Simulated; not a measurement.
# LiHF2 (R-3m): convergence test of the k-point mesh

Aim: a convergence test of the k-point mesh, for LiHF2 (R-3m), run from a script.

Computed with the Python package of the program. Level of theory: DFT PBEsol, plane waves, PAW.

### Step 1. The structure

Symmetry: R-3m, No. 166, trigonal system. The conventional cell has a = 2.934 Å, b = 2.934 Å, c = 13.100 Å, α = 90.00°, β = 90.00°, γ = 120.00°. Li (site symmetry -3m) is surrounded by 6 F at 1.99 Å. H (site symmetry -3m) is surrounded by 2 F at 1.14 Å. Around F (site symmetry 3m) lie 1 H at 1.14 Å.

No structure file is read: the coordinates are typed or built in the script.

### Step 2. Script

lihf2_kconv.py reads:

```python
from dataclasses import dataclass

import dft as az


@dataclass
class Options:
    functional: str = "pbesol"


opts = Options()


def main() -> None:
    system = (
        az.Lattice.from_parameters(4.683733, 4.683733, 4.683733, alpha=36.50535, beta=36.50535, gamma=36.50535)
        .atom("Li", (0.0, 0.0, 0.0))
        .atom("H", (0.5, 0.5, 0.5))
        .atom("F", (0.413302, 0.413302, 0.413302))
        .atom("F", (0.586698, 0.586698, 0.586698))
    )

    job = (
        system.calculation()
        .occupations(az.OccupationsMethod.FIXED)
        .pseudopotentials("paw")
        .functional(opts.functional)
        .band_table()
    )

    rows = []
    for value in [(3, 3, 3), (4, 4, 4), (6, 6, 6), (7, 7, 7), (9, 9, 9), (11, 11, 11)]:
        summary = job.kpoints(mesh=value).run().report
        rows.append((value, summary["free_energy_ev"] / len(summary["lattice"]["sites"]), summary["n_iterations"], summary["gap_by_band_count_ev"], summary["n_kpoints"]))

    print("        mesh   F/atom (eV)    iterations  gap by band count (eV)      k-points")
    for row in rows:
        print(f"{str(row[0]):>12s}  {row[1]:12.5f}  {row[2]:12d}  {row[3]:22.3f}  {row[4]:12d}")

    for row in rows[:-1]:
        shift = 1000 * (row[1] - rows[-1][1])
        print(f"{row[0]}: {shift:+.2f} meV/atom" + ("  (within 2 meV)" if abs(shift) < 2 else ""))


if __name__ == "__main__":
    main()
```

### Step 3. The input behind the calls

The package turns the script's settings into the engine's input (first run):

```yaml
crystal:
  lattice:
    a: 4.683733
    b: 4.683733
    c: 4.683733
    alpha: 36.50535
    beta: 36.50535
    gamma: 36.50535
  atoms:
    - { symbol: Li, position: [0.0, 0.0, 0.0] }
    - { symbol: H, position: [0.5, 0.5, 0.5] }
    - { symbol: F, position: [0.413302, 0.413302, 0.413302] }
    - { symbol: F, position: [0.586698, 0.586698, 0.586698] }
kpoints:
  mp_grid:
    grid: [3, 3, 3]
hamiltonian:
  xc: pbesol
  pseudopotentials:
    kind: paw
scf:
  occupations:
    method: fixed
output:
  eigenvalues: true
```

### Step 4. Launch

Launch:

```bash
python lihf2_kconv.py
```

Log:

```text
DeckWarning: basis.ecutwfc = 420 eV, auto-derived from the records' recommended cutoffs: set by Li (normal level)
        mesh   F/atom (eV)    iterations  gap by band count (eV)      k-points
   (3, 3, 3)    -455.83418             6                   8.333             6
   (4, 4, 4)    -455.83661             6                   8.300            13
   (6, 6, 6)    -455.83675             6                   8.300            32
   (7, 7, 7)    -455.83677             6                   8.307            44
   (9, 9, 9)    -455.83673             6                   8.303            85
(11, 11, 11)    -455.83673             6                   8.301           146
(3, 3, 3): +2.55 meV/atom
(4, 4, 4): +0.12 meV/atom  (within 2 meV)
(6, 6, 6): -0.01 meV/atom  (within 2 meV)
(7, 7, 7): -0.04 meV/atom  (within 2 meV)
(9, 9, 9): -0.00 meV/atom  (within 2 meV)
```

(Warnings from the package without file and line.)

Wall time 6.2 s (1 thread of Intel Xeon at 2.60GHz (Ice Lake), shared host); peak memory 0.5 GiB.

### Step 5. Inputs of later runs

The engine's inputs for some of the other runs:

Run 2, against run 1:

```diff
@@ -16 +16 @@
-    grid: [3, 3, 3]
+    grid: [4, 4, 4]
```

Run 5, against run 1:

```diff
@@ -16 +16 @@
-    grid: [3, 3, 3]
+    grid: [9, 9, 9]
```

Run 6, against run 1:

```diff
@@ -16 +16 @@
-    grid: [3, 3, 3]
+    grid: [11, 11, 11]
```

Lines on the test bed's own set-up are left out of the output.

### Step 6. What each run gave

One row for each of the 6 runs:

| run | k mesh | energy from run 6 (meV/atom) | gap on the mesh (eV) | SCF cycles | CPU time (s) |
| --- | --- | --- | --- | --- | --- |
| 1 | [3, 3, 3] | 2.55 | 8.33 | 6 | 0.3 |
| 2 | [4, 4, 4] | 0.12 | 8.30 | 6 | 0.29 |
| 3 | [6, 6, 6] | -0.01 | 8.30 | 6 | 0.53 |
| 4 | [7, 7, 7] | -0.04 | 8.31 | 6 | 0.76 |
| 5 | [9, 9, 9] | 0.00 | 8.30 | 6 | 1.3 |
| 6 | [11, 11, 11] | 0.00 | 8.30 | 6 | 2.2 |

### Step 7. Outcome

| quantity | value |
| --- | --- |
| runs compared | 6 |
| last run but one, from the last | -0.00 meV/atom |
| within 5 meV/atom of the last run from | [3, 3, 3] |

**Reading.** From 4×4×4 on it stays within 2 meV an atom of the value at 11×11×11; the first row (3×3×3) is off by 2.6 meV and the last but one by 0.00 meV. What to keep in mind:
- Along an axis with an odd division the mesh misses the point at one half; a gap read on a finite mesh is an upper bound on this functional's gap.
- This cell is a computed structure, which may not be the phase found in nature.
- Shifts are counted from the finest mesh, which is itself no proven limit.
